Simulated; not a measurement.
# FePt3: tests of the settings, part 4 of 4

This session on FePt3 sets out to see how the mixing preconditioner moves the results.

DFT PBE, scalar-relativistic, plane waves, PAW. Earlier steps stand in the parts before.

## (6) Mixing preconditioner set to local-kerker

Contents of input.yaml:

```yaml
crystal:
  lattice:
    - [3.864, 0.0, 0.0]
    - [0.0, 3.864, 0.0]
    - [0.0, 0.0, 3.864]
  atoms:
    - { symbol: Fe, position: [0.0, 0.0, 0.0], spin: 3.6 }
    - { symbol: Pt, position: [0.0, 0.5, 0.5], spin: 0.42 }
    - { symbol: Pt, position: [0.5, 0.0, 0.5], spin: 0.42 }
    - { symbol: Pt, position: [0.5, 0.5, 0.0], spin: 0.42 }
basis:
  ecutwfc: 420
kpoints:
  mp_grid: { grid: [12, 12, 12] }
hamiltonian:
  xc: pbe
scf:
  occupations: { method: gaussian, width: 0.1 }
  mixing: { preconditioner: local_kerker }
  max_iter: 120
  lower_state_search: "off"
  initial_density: { chi_scale: 0, normalization: atom }
output:
  forces: true
  stress: true
  eigenvalues: true
  populations: true
magnetization:
  spin_polarized: true
```

On the command line:

```sh
$ dft run input.yaml --threads 1 --pin off --max-ram 2560MiB --backend cpu --events-out ev --progress --plain --runs-dir out
```

Output:

```text
Warning: RAYON_NUM_THREADS=1 ignored (pool sized by the plan → 1); use --threads N
Engine: dft, x86_64-unknown-linux-gnu
Pseudopotentials: kind: paw
Pseudopotential: Fe, paw, valence charge 16, recommended cutoff 420 eV (normal), Fe.paw
Pseudopotential: Pt, paw, valence charge 18, recommended cutoff 420 eV (normal), Pt.paw
Functional definition: PBE
  parameter kappa = 0.804
  parameter beta = 0.06672455060314922
  exchange = pbe_x(kappa = kappa, mu = beta*pi^2/3)
  correlation = pbe_c(beta = beta)
Crystal: 4 atoms, lattice volume = 57.691 Å³
Basis set: ecut = 420 eV, 1141 PW (Γ), exchange–correlation on 54×54×54 points (8 copies of the dense FFT grid, shifted against one another)
Bands: 45, of which v1, the nominal top of the filled ones, is band 35 counted from 1 (34 counted from 0)
Symmetry: 48 space group operations
Space group: Pm-3m (ITA 221), of the structure as read, at distance tolerance 3.9e-5 Å
Magnetic group: BNS 221.92 (UNI 1594), of the structure as read, at distance tolerance 3.9e-5 Å
k-points: 84 of 1728
Non-local potential: Fe, projectors of the file, l = 0: 3, l = 1: 2, l = 2: 3, l = 3: 1
Non-local potential: Pt, projectors of the file, l = 0: 3, l = 1: 2, l = 2: 2, l = 3: 1
PAW form: soft (Blöchl's): semilocal exchange-correlation on the pseudo side does not see the compensation charge
PAW one-centre angular grid: Fe, 590 points (default); XC on 64 Gauss nodes
PAW one-centre angular grid: Pt, 590 points (default); XC on 64 Gauss nodes
Initial density: superposition of atomic densities (neutral atoms: chi_scale 0, normalization atom)
Starting moments: Σ|m| = 4.86 μB on 4 of 4 sites
Initial wavefunctions: pseudopotential atomic-orbital guess
Functional: x = pbe(κ = 0.804, μ = 0.2195149727645171), c = pbe(β = 0.06672455060314922)
spin=Collinear: local-Kerker preconditioning applied to the charge; magnetization (m = ρ↑ − ρ↓) channel mixes plain (no charge-response kernel on spin).
SCF iter   1: F=—  HF=-42054.195311 eV  |F-HF|=—  |Δ(HF+E_count)|=         —  Δρ=2.18e-1 (↑7.81e-2 ↓2.18e-1)  dr2=5.55e1  dr2_m=5.15e0  M=2.500 μB ∫|m|=2.563 μB  β_m=0.30  ethr=3.10e-3  ⟨swp⟩=5.7  Hψ=24586  notcnv=0  defer=57
SCF iter   2: F=—  HF=-42053.880369 eV  |F-HF|=—  |Δ(HF+E_count)|=   3.15e-1  Δρ=1.50e-1 (↑1.21e-1 ↓1.50e-1)  dr2=3.96e1  dr2_m=3.08e-1  M=3.988 μB ∫|m|=4.022 μB  β_m=0.30  ethr=3.10e-3  ⟨swp⟩=3.3  Hψ=16656  notcnv=0  defer=501
SCF iter   3: F=—  HF=-42050.444969 eV  |F-HF|=—  |Δ(HF+E_count)|=    3.44e0  Δρ=4.93e-2 (↑1.76e-2 ↓4.93e-2)  dr2=1.50e0  dr2_m=2.37e-1  M=4.257 μB ∫|m|=4.310 μB  β_m=1.00  ethr=3.10e-3  ⟨swp⟩=3.0  Hψ=15938  notcnv=0  defer=587
SCF iter   4: F=—  HF=-42050.437937 eV  |F-HF|=—  |Δ(HF+E_count)|=   7.03e-3  Δρ=8.76e-2 (↑2.39e-2 ↓8.76e-2)  dr2=7.34e0  dr2_m=6.78e-1  M=3.329 μB ∫|m|=3.506 μB  β_m=0.30  ethr=2.15e-3  ⟨swp⟩=2.7  Hψ=14987  notcnv=0  defer=502
SCF iter   5: F=—  HF=-42050.426651 eV  |F-HF|=—  |Δ(HF+E_count)|=   1.13e-2  Δρ=7.03e-2 (↑1.28e-2 ↓7.03e-2)  dr2=4.38e0  dr2_m=5.54e-1  M=4.485 μB ∫|m|=4.612 μB  β_m=0.30  ethr=2.15e-3  ⟨swp⟩=2.5  Hψ=12474  notcnv=0  defer=514
SCF iter   6: F=—  HF=-42050.228640 eV  |F-HF|=—  |Δ(HF+E_count)|=   1.98e-1  Δρ=1.32e-2 (↑4.38e-3 ↓1.32e-2)  dr2=5.34e-2  dr2_m=3.69e-2  M=4.298 μB ∫|m|=4.426 μB  β_m=1.00  ethr=2.15e-3  ⟨swp⟩=2.0  Hψ=9668  notcnv=0  defer=536
SCF iter   7: F=—  HF=-42050.235223 eV  |F-HF|=—  |Δ(HF+E_count)|=   6.58e-3  Δρ=1.61e-2 (↑4.72e-3 ↓1.61e-2)  dr2=2.96e-1  dr2_m=2.18e-2  M=4.428 μB ∫|m|=4.569 μB  β_m=1.00  ethr=7.62e-5  ⟨swp⟩=2.2  Hψ=8972  notcnv=0  defer=531
SCF iter   8: F=—  HF=-42050.233756 eV  |F-HF|=—  |Δ(HF+E_count)|=   1.47e-3  Δρ=8.39e-3 (↑8.03e-3 ↓8.39e-3)  dr2=1.99e-1  dr2_m=1.17e-4  M=4.434 μB ∫|m|=4.582 μB  β_m=1.00  ethr=7.62e-5  ⟨swp⟩=1.0  Hψ=7021  notcnv=0  defer=531
SCF iter   9: F=—  HF=-42050.247006 eV  |F-HF|=—  |Δ(HF+E_count)|=   1.32e-2  Δρ=1.56e-2 (↑4.17e-3 ↓1.56e-2)  dr2=1.23e-1  dr2_m=4.90e-2  M=4.260 μB ∫|m|=4.417 μB  β_m=0.30  ethr=7.62e-5  ⟨swp⟩=2.0  Hψ=9350  notcnv=0  defer=531
SCF iter  10: F=—  HF=-42050.252760 eV  |F-HF|=—  |Δ(HF+E_count)|=   5.75e-3  Δρ=2.21e-3 (↑2.21e-3 ↓1.55e-3)  dr2=5.06e-4  dr2_m=1.75e-3  M=4.354 μB ∫|m|=4.508 μB  β_m=0.30  ethr=7.62e-5  ⟨swp⟩=1.3  Hψ=8218  notcnv=0  defer=522
SCF iter  11: F=—  HF=-42050.257353 eV  |F-HF|=—  |Δ(HF+E_count)|=   4.59e-3  Δρ=1.77e-3 (↑1.42e-3 ↓1.77e-3)  dr2=1.63e-4  dr2_m=1.32e-3  M=4.352 μB ∫|m|=4.507 μB  β_m=0.30  ethr=7.23e-7  ⟨swp⟩=2.0  Hψ=11875  notcnv=0  defer=518
Mixer restart at iter 11: flushing history
spin-set hold released at iteration 11 (site moments contracting): the magnetisation degrees of freedom join the quasi-Newton model from the next iteration; the mixer history was flushed
SCF iter  12: F=—  HF=-42050.259756 eV  |F-HF|=—  |Δ(HF+E_count)|=   2.40e-3  Δρ=1.12e-3 (↑1.12e-3 ↓5.08e-4)  dr2=7.54e-4  dr2_m=2.18e-4  M=4.364 μB ∫|m|=4.520 μB  β_m=0.63  ethr=2.33e-7  ⟨swp⟩=2.0  Hψ=11790  notcnv=0  defer=518
SCF iter  13: F=—  HF=-42050.262338 eV  |F-HF|=—  |Δ(HF+E_count)|=   2.58e-3  Δρ=3.27e-3 (↑5.11e-4 ↓3.27e-3)  dr2=9.07e-3  dr2_m=1.14e-3  M=4.344 μB ∫|m|=4.502 μB  β_m=0.32  ethr=2.33e-7  ⟨swp⟩=2.0  Hψ=12462  notcnv=0  defer=518  recentre
SCF iter  14: F=—  HF=-42050.261917 eV  |F-HF|=—  |Δ(HF+E_count)|=   4.21e-4  Δρ=5.32e-4 (↑4.76e-4 ↓5.32e-4)  dr2=4.09e-4  dr2_m=4.47e-5  M=4.370 μB ∫|m|=4.528 μB  β_m=0.60  ethr=2.33e-7  ⟨swp⟩=2.0  Hψ=12527  notcnv=0  defer=518
SCF iter  15: F=—  HF=-42050.262406 eV  |F-HF|=—  |Δ(HF+E_count)|=   4.88e-4  Δρ=2.80e-4 (↑5.86e-5 ↓2.80e-4)  dr2=6.88e-5  dr2_m=7.26e-6  M=4.371 μB ∫|m|=4.532 μB  β_m=0.77  ethr=2.33e-7  ⟨swp⟩=2.0  Hψ=12398  notcnv=0  defer=518
SCF iter  16: F=—  HF=-42050.262410 eV  |F-HF|=—  |Δ(HF+E_count)|=   4.32e-6  Δρ=2.26e-4 (↑3.74e-5 ↓2.26e-4)  dr2=4.56e-5  dr2_m=4.88e-6  M=4.372 μB ∫|m|=4.533 μB  β_m=0.89  ethr=9.82e-8  ⟨swp⟩=1.0  Hψ=7168  notcnv=0  defer=518
SCF iter  17: F=—  HF=-42050.262409 eV  |F-HF|=—  |Δ(HF+E_count)|=   1.59e-6  Δρ=1.51e-5 (↑8.37e-6 ↓1.51e-5)  dr2=2.94e-7  dr2_m=9.11e-9  M=4.374 μB ∫|m|=4.535 μB  β_m=0.89  ethr=6.51e-8  ⟨swp⟩=1.0  Hψ=7034  notcnv=0  defer=518
SCF iter  18: F=—  HF=-42050.262409 eV  |F-HF|=—  |Δ(HF+E_count)|=   2.24e-9  Δρ=9.86e-6 (↑3.34e-6 ↓9.86e-6)  dr2=1.07e-7  dr2_m=7.61e-9  M=4.374 μB ∫|m|=4.535 μB  β_m=0.94  ethr=1.43e-10  ⟨swp⟩=9.2  Hψ=28614  notcnv=0
SCF iter  19: F=-42050.262409 eV  HF=-42050.262409 eV  |F-HF|=6.62e-10  |Δ(HF+E_count)|=   4.42e-9  Δρ=1.31e-6 (↑4.88e-7 ↓1.31e-6)  dr2=9.89e-10  dr2_m=3.80e-10  M=4.374 μB ∫|m|=4.535 μB  ethr=1.43e-10  ⟨swp⟩=2.6  Hψ=14609  notcnv=0
SCF 1 converged in 19 iterations: F = -42050.262409 eV  dr2 = 9.89e-10
SCF converged after 19 iterations
Magnetization: 4.3742 μB (37.1871 up, 32.8129 down)
Absolute magnetization: 4.5354 μB (∫|ρ↑−ρ↓|, with the PAW one-centre terms)
Spin contamination: 0.0988 ħ² per cell (⟨S²⟩ above its minimum at these occupations)
Per-site moments (μB) at R_I (Å): [(3.2690847804382557, 1.127057498533238), (0.3838893739861905, 1.127057498533238), (0.3838893739861898, 1.127057498533238), (0.38388937398618994, 1.127057498533238)]
Free energy (F): -42050.262409 eV
Harris-Foulkes:  -42050.262409 eV  (|F-HF|=6.62e-10)
Internal energy: -42050.242679 eV  (E = F + TS)
E sigma→0 (E₀):  -42050.252544 eV
Entropy (-TS):   -0.019730 eV (-4.932 meV/atom)
Fermi energy:    22.307433 eV
--- Per-component energies (eV) ---
  E_band       = -622.942537
  E_kinetic    = 2260.406777
  E_local      = -6564.654368  (includes V_loc(G=0)·N_el)
  E_nonlocal   = 822.198178
  E_hartree    = 2543.940970
  E_xc         = -903.824924
  E_vxc        = -1061.122792  (∫ρ·V_xc dr)
  E_paw        = -29730.518355  (= ΣΔE_a)
  E_vpaw       = -1167.653900  (= ΣTr[D̂ρ^β])
  E_aug_tail   = 0.001453  (compensation charges beyond the density's cutoff)
  E_ewald      = -10477.792411
  E_smearing   = -0.019730  (= −TS)
  E_closure    = 0.000000  (closes the sum)
  Σ components = -42050.262409   (vs F -42050.262409, Δ=0.00e0)
--- Forces (eV/Å), atoms counted from 1 ---
  atom   1  Fe    -0.00000000     0.00000000    -0.00000000
  atom   2  Pt     0.00000000    -0.00000000    -0.00000000
  atom   3  Pt     0.00000000    -0.00000000    -0.00000000
  atom   4  Pt     0.00000000     0.00000000    -0.00000000
  max |Σ_I F_I| component: 8.86e-29 eV/Å
--- Stress (GPa, compression-positive) ---
        9.202722       0.000000       0.000000
        0.000000       9.202722       0.000000
        0.000000       0.000000       9.202722
  P = ⅓ Tr σ = 9.2027 GPa (92.027 kbar)
--- Band table (eV; the first three rows and the last of 168) ---
  k-point 0 ↑: bands = ["-76.4676", "-76.4262", "-76.4262", "-67.3432", "-33.3773", "-33.3773", "-33.3773", "-30.8980", "-30.8980", "-30.8980", "-30.6538", "-30.6538", "-30.6538", "-30.5272", "-30.5272", "-30.5272", "12.0870", "14.8349", "15.4642", "15.4642", "15.6884", "15.6884", "15.6884", "18.3848", "18.3848", "18.3848", "19.8216", "19.8216", "21.2593", "21.2593", "21.2593", "21.4198", "21.4198", "22.2277", "22.7233", "22.7233", "22.7233", "23.8213", "23.8213", "23.8213", "30.6969", "30.6969", "31.9425", "33.0839", "33.0839"]
  k-point 1 ↑: bands = ["-76.4669", "-76.4268", "-76.4262", "-67.3432", "-33.3772", "-33.3772", "-33.3772", "-30.8946", "-30.8946", "-30.8923", "-30.6547", "-30.6547", "-30.6540", "-30.5340", "-30.5299", "-30.5299", "12.1797", "14.8959", "15.4936", "15.5352", "15.7225", "15.7427", "15.7427", "18.3350", "18.4229", "18.4229", "19.7766", "19.8342", "21.0473", "21.0473", "21.2546", "21.3203", "21.3998", "22.1433", "22.2986", "22.2986", "22.7235", "23.3766", "24.4097", "24.4097", "30.6537", "30.7875", "32.1285", "33.1504", "33.1504"]
  k-point 2 ↑: bands = ["-76.4651", "-76.4286", "-76.4262", "-67.3432", "-33.3768", "-33.3768", "-33.3767", "-30.8849", "-30.8849", "-30.8752", "-30.6577", "-30.6577", "-30.6547", "-30.5540", "-30.5374", "-30.5374", "12.4530", "15.0699", "15.5736", "15.7411", "15.8228", "15.9050", "15.9050", "18.1917", "18.5369", "18.5369", "19.6478", "19.8700", "20.4754", "20.4754", "21.0334", "21.2423", "21.3330", "21.7397", "21.7397", "21.9077", "22.3490", "22.7242", "25.4185", "25.4185", "30.4897", "30.5327", "33.1228", "33.1228", "33.2332"]
  k-point 83 ↓: bands = ["-76.2088", "-76.2088", "-76.2088", "-63.6109", "-30.7655", "-30.5810", "-30.5810", "-30.5810", "-30.2870", "-30.2870", "-30.2401", "-30.2401", "-30.2401", "-29.7049", "-29.7049", "-29.7049", "15.3203", "15.3434", "15.3434", "15.3434", "18.3507", "18.3507", "18.3507", "19.2429", "19.2429", "19.2429", "20.0048", "20.0048", "21.5615", "21.5615", "21.5615", "21.7645", "22.5616", "22.5616", "22.5616", "23.1240", "23.1240", "23.1240", "23.3679", "23.3679", "28.0324", "28.0324", "28.0324", "29.8727", "37.0171"]
--- Löwdin populations: 4 sites ---
  site symbol       q [e]    m [muB]
     0     Fe     15.4281     3.2238
     1     Pt     17.9593     0.4096
     2     Pt     17.9593     0.4096
     3     Pt     17.9593     0.4096
  spilling = 0.009914 (of n_electrons = 70.000000)
```

Run time: 40 s. Hardware: 1 thread of Intel Xeon at 2.70GHz, shared host; peak memory 0.57 GiB.

Read-out: -10512.5631 eV/atom at zero smearing, pressure 9.20 GPa and no gap on the mesh. Site moments in spheres: Fe +3.27, Pt +0.38 (×3) μB; cell moment 4.37 μB.

## (7) Summary: the mixing preconditioner

All start from plain superposed atomic densities.

| mixing preconditioner | converged | SCF cycles | energy above the lowest (meV/atom) | CPU time |
| --- | --- | --- | --- | --- |
| none | yes | 23 | 0.00 | 44 s |
| kerker | yes | 21 | 0.00 | 43 s |
| kerker-dos | yes | 17 | 0.00 | 41 s |
| local-kerker | yes | 19 | 0.00 | 40 s |

CPU times come from a shared host, so they are rough.

Residual dr2 (eV) at cycles 1, 3, 5 and 9:

| mixing preconditioner | 1 | 3 | 5 | 9 |
| --- | --- | --- | --- | --- |
| none | 5.6e+01 | 5.4e+00 | 1.4e+01 | 9.5e-02 |
| kerker | 5.6e+01 | 1.4e+00 | 3.5e+00 | 2.0e-01 |
| kerker-dos | 5.6e+01 | 1.8e+00 | 9.3e-01 | 1.1e-02 |
| local-kerker | 5.6e+01 | 1.5e+00 | 4.4e+00 | 1.2e-01 |

## (8) What came out

This closing draws on all 4 parts.

```
                            quantity               value
fewest cycles, mixing preconditioner  17 with kerker-dos
```

**Reading.** For the mixing preconditioner, the fewest cycles, 17, come with kerker-dos; the most, 23, with none. All converged runs end on the same energy: here the setting changes the path, not the answer. Spin-orbit coupling is left out for Pt.
